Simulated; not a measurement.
# Ga: response to strain

Ga is deformed so: equal xy, yz and zx engineering shear strains of -2 %. What stress and forces result, by LAPW, PAW and all-electron datasets made for the crystal?

Computed with an electronic-structure code (DFT PBE, scalar-relativistic, unless a step's input says otherwise).

## (1) The system as given

The structure is orthorhombic, space group Cmce (No. 64). Conventional cell: a = 4.511 Å, b = 7.645 Å, c = 4.517 Å, α = 90.00°, β = 90.00°, γ = 90.00°. Ga (site symmetry m) has 7 Ga at 2.44 to 2.79 Å as nearest neighbours.

Structure file:

```
Ga
1.0
     2.25535   -3.82240    0.00000
     2.25535    3.82240    0.00000
     0.00000    0.00000    4.51670
Ga
4
Direct
  0.15250 0.84750 0.07850
  0.65250 0.34750 0.42150
  0.84750 0.15250 0.92150
  0.34750 0.65250 0.57850
```

Atoms are numbered in the order of the input: Ga1, Ga2, Ga3, Ga4.

## (2) After the deformation

Space group Cmce before, P-1 after.

## (3) All-electron LAPW

Contents of input.yaml:

```yaml
crystal:
  lattice:
    - [2.293574, -3.8449535, 0.0156705]
    - [2.217126, 3.7998465, -0.0607775]
    - [-0.045167, -0.045167, 4.5167]
  atoms:
    - { symbol: Ga, position: [0.1525, 0.8475, 0.0785] }
    - { symbol: Ga, position: [0.6525, 0.3475, 0.4215] }
    - { symbol: Ga, position: [0.8475, 0.1525, 0.9215] }
    - { symbol: Ga, position: [0.3475, 0.6525, 0.5785] }
kpoints:
  mp_grid: { grid: [9, 9, 8] }
  band_path:
    path:
      - [0.0, 0.0, 0.0]
      - [0.0, 0.0, 0.5]
      - [0.5, 0.0, 0.0]
      - [0.0, 0.0, 0.0]
      - [0.0, 0.5, 0.0]
      - [-0.5, 0.5, -0.5]
      - [0.0, 0.0, 0.0]
      - [-0.5, 0.5, 0.0]
      - [0.0, 0.5, -0.5]
    npoints: 5
scf:
  occupations: { method: fermi_dirac, width: 0.05 }
hamiltonian:
  xc: pbe
  pseudopotentials: { kind: all_electron, lapw: { basis_error: 0.001 } }
output:
  forces: true
  stress: true
  eigenvalues: true
```

Launch:

```bash
> dft run input.yaml --threads 1 --pin off --max-ram 6144MiB --backend cpu --events-out ev --progress --plain --runs-dir out
```

Standard output:

```text
LAPW: plane waves up to 9.308 Å⁻¹, error target 1.0e-3 eV per atom; small_component_spin mean_spin; Ga in spheres of 1.212 Å, 21 of its electrons in bands, Dirac shells []
Engine: dft
Pseudopotentials: kind: all_electron
Pseudopotential: Ga, LAPW, valence charge 21, Koelling and Harmon's equation, gaussian nucleus
Functional definition: PBE
  parameter kappa = 0.804
  parameter beta = 0.06672455060314922
  exchange = pbe_x(kappa = kappa, mu = beta*pi^2/3)
  correlation = pbe_c(beta = beta)
Crystal: 4 atoms, lattice volume = 77.852 Å³
Basis set: ecut = 330.07952642032376 eV, 1079 PW (Γ), exchange–correlation at level 2
Bands: 51, of which v1, the nominal top of the filled ones, is band 42 counted from 1 (41 counted from 0)
Symmetry: 2 space group operations
Space group: P-1 (ITA 2), of the structure as read, at distance tolerance 4.3e-5 Å
k-points: 325 of 648
Non-local potential: Ga, projectors of the file, none
Initial density: superposition of atomic densities (chi_scale 0.1, normalization cell)
Initial wavefunctions: plane waves of lowest kinetic energy (no species holds an atomic orbital)
Functional: x = pbe(κ = 0.804, μ = 0.2195149727645171), c = pbe(β = 0.06672455060314922)
iter 1 solved again at ethr=2.74e-4 eV; its pass at ethr=1.00e-1 eV (dr2=2.30e-1 eV) is discarded
SCF iter   1: F=—  HF=-211599.456469 eV  |F-HF|=—  |Δ(HF+E_count)|=         —  Δρ=2.00e-2  dr2=2.31e-1  ethr=2.74e-4  ⟨swp⟩=2.9  Hψ=103290  notcnv=0
preconditioner: auto → LDOS  [metal: Δε(μ)=0.014 eV  Ē_g=17.144 eV  σ=0.050 eV  W_gap=0.07  n_scr=20 (ndim 8)  ℏωp=30.3 eV  f_vac=0.024  D(μ)=0.90/eV (n_scr^D=2)  β→1.0]
iter 2 solved again at ethr=2.03e-5 eV; its pass at ethr=2.74e-4 eV (dr2=1.71e-2 eV) is discarded
SCF iter   2: F=—  HF=-211599.604807 eV  |F-HF|=—  |Δ(HF+E_count)|=   1.48e-1  Δρ=3.25e-3  dr2=1.71e-2  ethr=2.03e-5  ⟨swp⟩=2.0  Hψ=83517  notcnv=0
SCF iter   3: F=—  HF=-211599.349737 eV  |F-HF|=—  |Δ(HF+E_count)|=   2.55e-1  Δρ=3.53e-3  dr2=7.28e-3  ethr=2.03e-5  ⟨swp⟩=3.0  Hψ=57895  notcnv=0
SCF iter   4: F=—  HF=-211599.324520 eV  |F-HF|=—  |Δ(HF+E_count)|=   2.52e-2  Δρ=1.14e-3  dr2=7.15e-4  ethr=8.66e-6  ⟨swp⟩=2.0  Hψ=46706  notcnv=0
SCF iter   5: F=—  HF=-211599.324161 eV  |F-HF|=—  |Δ(HF+E_count)|=         —  Δρ=2.05e-4  dr2=3.92e-5  ethr=8.51e-7  ⟨swp⟩=2.0  Hψ=46721  notcnv=0
the basis was enlarged: its passes take 117.4 KiB over the memory plan, 1 of 1 planned eigensolver slots
SCF iter   6: F=—  HF=-211599.324146 eV  |F-HF|=—  |Δ(HF+E_count)|=   1.58e-5  Δρ=4.20e-5  dr2=7.79e-7  ethr=4.67e-8  ⟨swp⟩=3.0  Hψ=47988  notcnv=0
SCF iter   7: F=—  HF=-211599.324147 eV  |F-HF|=—  |Δ(HF+E_count)|=   1.12e-6  Δρ=8.78e-6  dr2=5.52e-8  ethr=9.27e-10  ⟨swp⟩=3.0  Hψ=48726  notcnv=0
SCF iter   8: F=-211599.324146 eV  HF=-211599.324146 eV  |F-HF|=1.13e-8  |Δ(HF+E_count)|=   3.95e-7  Δρ=5.23e-6  dr2=1.48e-8  ethr=6.57e-11  ⟨swp⟩=3.0  Hψ=52352  notcnv=0
SCF 1 converged in 8 iterations: F = -211599.324146 eV  dr2 = 1.48e-8
NSCF: frozen V_eff on 41 k-points
SCF converged after 8 iterations
Free energy (F): -211599.324146 eV
Harris-Foulkes:  -211599.324146 eV  (|F-HF|=1.13e-8)
Internal energy: -211599.316588 eV  (E = F + TS)
E sigma→0 (E₀):  -211599.320367 eV
Entropy (-TS):   -0.007558 eV (-1.890 meV/atom)
Fermi energy:    11.137756 eV
--- Per-component energies (eV) ---
  E_band       = -3133.452493
  E_kinetic    = 215763.356231
  E_xc         = -8238.449652
  E_electrostatic = -419124.223167  (all electrons and nuclei)
  E_smearing   = -0.007558  (= −TS)
  E_closure    = 0.000000  (closes the sum)
  E_atoms      = -211587.778236  (free atoms, spherical and without spin; not in F)
  Σ components = -211599.324146   (vs F -211599.324146, Δ=0.00e0)
  Basis errors (estimates in eV, not in F): energy 4.1e-4 per atom: plane waves 3.8e-4 (2.2e-4 summed), levels above the bands 6.8e-68, relativity 1.0e-8, radial functions 2.6e-5, core shells 2.7e-10; eigenvalues (radial functions only) 4.3e-7; not estimated: angular momenta, meshes, grids; target (lapw.basis_error) 1.0e-3; muffin-tin radii Ga 1.212 Å
--- Forces (eV/Å), atoms counted from 1 ---
  atom   1  Ga    -0.02259564    -0.35123796     0.14527609
  atom   2  Ga     0.01916670    -0.47807250    -0.08584473
  atom   3  Ga     0.02259564     0.35123796    -0.14527609
  atom   4  Ga    -0.01916670     0.47807250     0.08584473
  max |Σ_I F_I| component: 0.00e0 eV/Å
--- Stress (GPa, compression-positive) ---
        1.627847       0.610316       0.668487
        0.610316       4.009232       1.083786
        0.668487       1.083786       1.543349
  P = ⅓ Tr σ = 2.3935 GPa (23.935 kbar)
--- Band table (eV; the first three rows and the last of 325) ---
  k-point 0: bands = ["-132.6470", "-132.6461", "-132.6451", "-132.6448", "-83.3933", "-83.3910", "-83.3886", "-83.3883", "-83.3859", "-83.3848", "-83.3820", "-83.3805", "-83.3603", "-83.3589", "-83.3444", "-83.3424", "-4.0031", "-3.9985", "-3.9926", "-3.9661", "-3.9125", "-3.8811", "-3.8366", "-3.7765", "-3.7706", "-3.7434", "-3.7376", "-3.7223", "-3.7217", "-3.6894", "-3.6599", "-3.6071", "-3.5492", "-3.5280", "-3.5253", "-3.4195", "0.0727", "6.7913", "7.4579", "9.4559", "9.5590", "10.2516", "12.0555", "12.0982", "12.1066", "16.0971", "16.7312", "17.7459", "17.8542", "18.3460", "18.9595"]
  k-point 1: bands = ["-132.6470", "-132.6461", "-132.6451", "-132.6448", "-83.3933", "-83.3911", "-83.3885", "-83.3882", "-83.3858", "-83.3848", "-83.3821", "-83.3807", "-83.3602", "-83.3590", "-83.3444", "-83.3424", "-4.0165", "-3.9854", "-3.9828", "-3.9666", "-3.9125", "-3.8794", "-3.8390", "-3.8092", "-3.7666", "-3.7526", "-3.7390", "-3.7118", "-3.6997", "-3.6827", "-3.6724", "-3.5944", "-3.5493", "-3.5283", "-3.5259", "-3.4255", "0.1887", "5.5652", "8.6745", "9.5507", "9.6910", "10.3312", "11.8741", "12.1495", "12.5258", "15.3059", "15.9480", "16.8494", "17.6049", "17.9056", "18.2390"]
  k-point 2: bands = ["-132.6469", "-132.6462", "-132.6450", "-132.6448", "-83.3931", "-83.3915", "-83.3884", "-83.3880", "-83.3856", "-83.3846", "-83.3823", "-83.3813", "-83.3600", "-83.3591", "-83.3443", "-83.3424", "-4.0193", "-3.9815", "-3.9649", "-3.9628", "-3.9110", "-3.8851", "-3.8420", "-3.8260", "-3.7976", "-3.7801", "-3.7121", "-3.7056", "-3.6940", "-3.6907", "-3.6399", "-3.5727", "-3.5487", "-3.5311", "-3.5278", "-3.4437", "0.5369", "4.1752", "9.8179", "9.9177", "10.1154", "10.5496", "11.8461", "12.1957", "12.9252", "14.6674", "14.9283", "15.5181", "16.5757", "16.9107", "16.9992"]
  k-point 324: bands = ["-132.6467", "-132.6463", "-132.6452", "-132.6449", "-83.3926", "-83.3912", "-83.3901", "-83.3883", "-83.3855", "-83.3843", "-83.3821", "-83.3806", "-83.3594", "-83.3593", "-83.3446", "-83.3426", "-4.0433", "-3.9992", "-3.9760", "-3.9410", "-3.9222", "-3.8891", "-3.8783", "-3.8429", "-3.8237", "-3.7634", "-3.7442", "-3.6723", "-3.6508", "-3.6145", "-3.6032", "-3.5913", "-3.5609", "-3.5375", "-3.5006", "-3.4622", "1.7286", "3.9237", "6.3740", "7.7025", "9.7820", "10.0682", "12.3084", "13.0768", "14.1676", "14.8218", "15.9650", "16.6731", "18.7341", "19.6088", "20.3832"]
```

It took 2.9 min on 1 thread of Intel Xeon 6975P-C (Granite Rapids), shared host; peak memory 2.1 GiB.

This run gives: pressure 2.39 GPa; no gap; largest force 0.486 eV/Å.

## (4) Frozen-core PAW

Contents of input.yaml:

```yaml
crystal:
  lattice:
    - [2.293574, -3.8449535, 0.0156705]
    - [2.217126, 3.7998465, -0.0607775]
    - [-0.045167, -0.045167, 4.5167]
  atoms:
    - { symbol: Ga, position: [0.1525, 0.8475, 0.0785] }
    - { symbol: Ga, position: [0.6525, 0.3475, 0.4215] }
    - { symbol: Ga, position: [0.8475, 0.1525, 0.9215] }
    - { symbol: Ga, position: [0.3475, 0.6525, 0.5785] }
kpoints:
  mp_grid: { grid: [9, 9, 8] }
scf:
  occupations: { method: fermi_dirac, width: 0.05 }
hamiltonian:
  xc: pbe
  pseudopotentials: { kind: paw }
output:
  forces: true
  stress: true
  eigenvalues: true
  efg: { contact_densities: true }
```

Launch:

```bash
> dft run input.yaml --threads 1 --pin off --max-ram 6144MiB --backend cpu --events-out ev --progress --plain --runs-dir out
```

Standard output:

```text
[... 1 set-up line as earlier in the session ...]
Pseudopotentials: kind: paw
Pseudopotential: Ga, paw, valence charge 13, recommended cutoff 420 eV (normal)
[... 5 set-up lines as earlier in the session ...]
Crystal: 4 atoms, lattice volume = 77.852 Å³
Basis set: ecut = 420 eV, 1529 PW (Γ), exchange–correlation on 60×60×64 points (8 copies of the dense FFT grid, shifted against one another)
Bands: 32, of which v1, the nominal top of the filled ones, is band 26 counted from 1 (25 counted from 0)
[... 2 set-up lines as earlier in the session ...]
k-points: 325 of 648
Non-local potential: Ga, projectors of the file, l = 0: 2, l = 1: 2, l = 2: 3, l = 3: 1
PAW form: soft (Blöchl's): semilocal exchange-correlation on the pseudo side does not see the compensation charge
PAW one-centre angular grid: Ga, 590 points (default); XC on 64 Gauss nodes
Initial density: superposition of atomic densities (neutral atoms: chi_scale 0, normalization atom), corrected by the library's trained network
Initial wavefunctions: pseudopotential atomic-orbital guess
[... 1 set-up line as earlier in the session ...]
SCF iter   1: F=—  HF=-15132.020299 eV  |F-HF|=—  |Δ(HF+E_count)|=         —  Δρ=1.51e-3  dr2=2.02e-3  ethr=1.77e-3  ⟨swp⟩=6.0  Hψ=41053  notcnv=0  defer=17
preconditioner: auto → Kerker (q_TF=auto, 2.551 Å⁻¹)  [metal: Δε(μ)=0.007 eV  Ē_g=16.144 eV  σ=0.050 eV  W_gap=0.04  n_scr=20 (ndim 8)  ℏωp=30.3 eV  f_vac=0.005  D(μ)=0.92/eV (n_scr^D=2)]
SCF iter   2: F=—  HF=-15132.017904 eV  |F-HF|=—  |Δ(HF+E_count)|=   2.39e-3  Δρ=9.45e-4  dr2=9.35e-4  ethr=3.89e-6  ⟨swp⟩=2.0  Hψ=19571  notcnv=0  defer=26
SCF iter   3: F=—  HF=-15132.017697 eV  |F-HF|=—  |Δ(HF+E_count)|=   2.08e-4  Δρ=5.34e-4  dr2=4.07e-4  ethr=1.80e-6  ⟨swp⟩=2.0  Hψ=16616  notcnv=0  defer=26
SCF iter   4: F=—  HF=-15132.017675 eV  |F-HF|=—  |Δ(HF+E_count)|=   2.15e-5  Δρ=2.78e-4  dr2=7.07e-5  ethr=7.83e-7  ⟨swp⟩=2.3  Hψ=14316  notcnv=0  defer=26
SCF iter   5: F=—  HF=-15132.017664 eV  |F-HF|=—  |Δ(HF+E_count)|=   1.08e-5  Δρ=1.32e-4  dr2=9.11e-6  ethr=1.36e-7  ⟨swp⟩=2.0  Hψ=18532  notcnv=0  defer=26
SCF iter   6: F=—  HF=-15132.017662 eV  |F-HF|=—  |Δ(HF+E_count)|=   2.33e-6  Δρ=1.41e-5  dr2=1.99e-7  ethr=1.75e-8  ⟨swp⟩=2.0  Hψ=18529  notcnv=0  defer=26
SCF iter   7: F=-15132.017662 eV  HF=-15132.017662 eV  |F-HF|=6.46e-8  |Δ(HF+E_count)|=   8.61e-8  Δρ=1.06e-5  dr2=6.26e-8  ethr=1.92e-10  ⟨swp⟩=7.0  Hψ=46225  notcnv=0
SCF 1 converged in 7 iterations: F = -15132.017662 eV  dr2 = 6.26e-8
SCF converged after 7 iterations
Free energy (F): -15132.017662 eV
Harris-Foulkes:  -15132.017662 eV  (|F-HF|=6.46e-8)
Internal energy: -15132.010091 eV  (E = F + TS)
E sigma→0 (E₀):  -15132.013877 eV
Entropy (-TS):   -0.007571 eV (-1.893 meV/atom)
Fermi energy:    9.144684 eV
--- Per-component energies (eV) ---
  E_band       = -175.068510
  E_kinetic    = 461.654935
  E_local      = -7562.548357  (includes V_loc(G=0)·N_el)
  E_nonlocal   = 1690.520134
  E_hartree    = 3548.287405
  E_xc         = -277.754199
  E_vxc        = -233.331134  (∫ρ·V_xc dr)
  E_paw        = -7945.350334  (= ΣΔE_a)
  E_vpaw       = -1627.961752  (= ΣTr[D̂ρ^β])
  E_aug_tail   = -0.000426  (compensation charges beyond the density's cutoff)
  E_ewald      = -5046.819249
  E_smearing   = -0.007571  (= −TS)
  E_closure    = -0.000000  (closes the sum)
  Σ components = -15132.017662   (vs F -15132.017662, Δ=0.00e0)
--- Forces (eV/Å), atoms counted from 1 ---
  atom   1  Ga    -0.02260577    -0.35274159     0.14569200
  atom   2  Ga     0.01925560    -0.47964300    -0.08627113
  atom   3  Ga     0.02260577     0.35274159    -0.14569200
  atom   4  Ga    -0.01925560     0.47964300     0.08627113
  max |Σ_I F_I| component: 0.00e0 eV/Å
--- Stress (GPa, compression-positive) ---
        1.603470       0.609639       0.668071
        0.609639       4.001467       1.083562
        0.668072       1.083562       1.515930
  P = ⅓ Tr σ = 2.3736 GPa (23.736 kbar)
--- PAW observables at the nuclei: V_zz in 10²¹ V/m², potentials from the cell's mean, atoms counted from 1 ---
  atom   1  Ga V_zz =    -4.962083   η = 0.2971   by run symmetry: allowed
            electrostatic potential = -4132.376577 V   contact ρ = 187432.221891 e/Å³
  atom   2  Ga V_zz =    -5.897581   η = 0.0893   by run symmetry: allowed
            electrostatic potential = -4132.376166 V   contact ρ = 187431.980652 e/Å³
  atom   3  Ga V_zz =    -4.962083   η = 0.2971   by run symmetry: allowed
            electrostatic potential = -4132.376577 V   contact ρ = 187432.221891 e/Å³
  atom   4  Ga V_zz =    -5.897581   η = 0.0893   by run symmetry: allowed
            electrostatic potential = -4132.376166 V   contact ρ = 187431.980652 e/Å³
--- Band table (eV; the first three rows and the last of 325) ---
  k-point 0: bands = ["-5.9991", "-5.9939", "-5.9895", "-5.9621", "-5.9100", "-5.8788", "-5.8333", "-5.7741", "-5.7675", "-5.7406", "-5.7337", "-5.7188", "-5.7175", "-5.6853", "-5.6568", "-5.6046", "-5.5457", "-5.5240", "-5.5231", "-5.4152", "-1.9199", "4.7980", "5.4641", "7.4608", "7.5661", "8.2599", "10.0636", "10.1049", "10.1136", "14.1014", "14.7357", "15.7495"]
  k-point 1: bands = ["-6.0122", "-5.9823", "-5.9786", "-5.9626", "-5.9100", "-5.8770", "-5.8357", "-5.8065", "-5.7634", "-5.7492", "-5.7361", "-5.7081", "-5.6958", "-5.6788", "-5.6694", "-5.5917", "-5.5457", "-5.5249", "-5.5233", "-5.4212", "-1.8040", "3.5716", "6.6812", "7.5557", "7.6979", "8.3396", "9.8811", "10.1569", "10.5329", "13.3107", "13.9537", "14.8547"]
  k-point 2: bands = ["-6.0150", "-5.9774", "-5.9613", "-5.9594", "-5.9084", "-5.8824", "-5.8395", "-5.8224", "-5.7943", "-5.7769", "-5.7090", "-5.7025", "-5.6906", "-5.6871", "-5.6360", "-5.5697", "-5.5453", "-5.5281", "-5.5247", "-5.4394", "-1.4560", "2.1816", "7.8237", "7.9240", "8.1224", "8.5581", "9.8524", "10.2029", "10.9318", "12.6733", "12.9348", "13.5240"]
  k-point 324: bands = ["-6.0389", "-5.9958", "-5.9724", "-5.9377", "-5.9187", "-5.8863", "-5.8742", "-5.8400", "-5.8208", "-5.7600", "-5.7413", "-5.6695", "-5.6480", "-5.6112", "-5.5998", "-5.5881", "-5.5574", "-5.5338", "-5.4970", "-5.4583", "-0.2648", "1.9301", "4.3806", "5.7092", "7.7890", "8.0760", "10.3147", "11.0830", "12.1736", "12.8283", "13.9713", "14.6792"]
```

It took 19 s on 1 thread of Intel Xeon 6975P-C (Granite Rapids), shared host; peak memory 0.81 GiB.

This run gives: pressure 2.37 GPa; no gap; largest force 0.488 eV/Å; Vzz Ga1 -4.96 (η = 0.30), Ga2 -5.90 (η = 0.09) (10²¹ V/m²).

(Continued in part 2 of 2.)
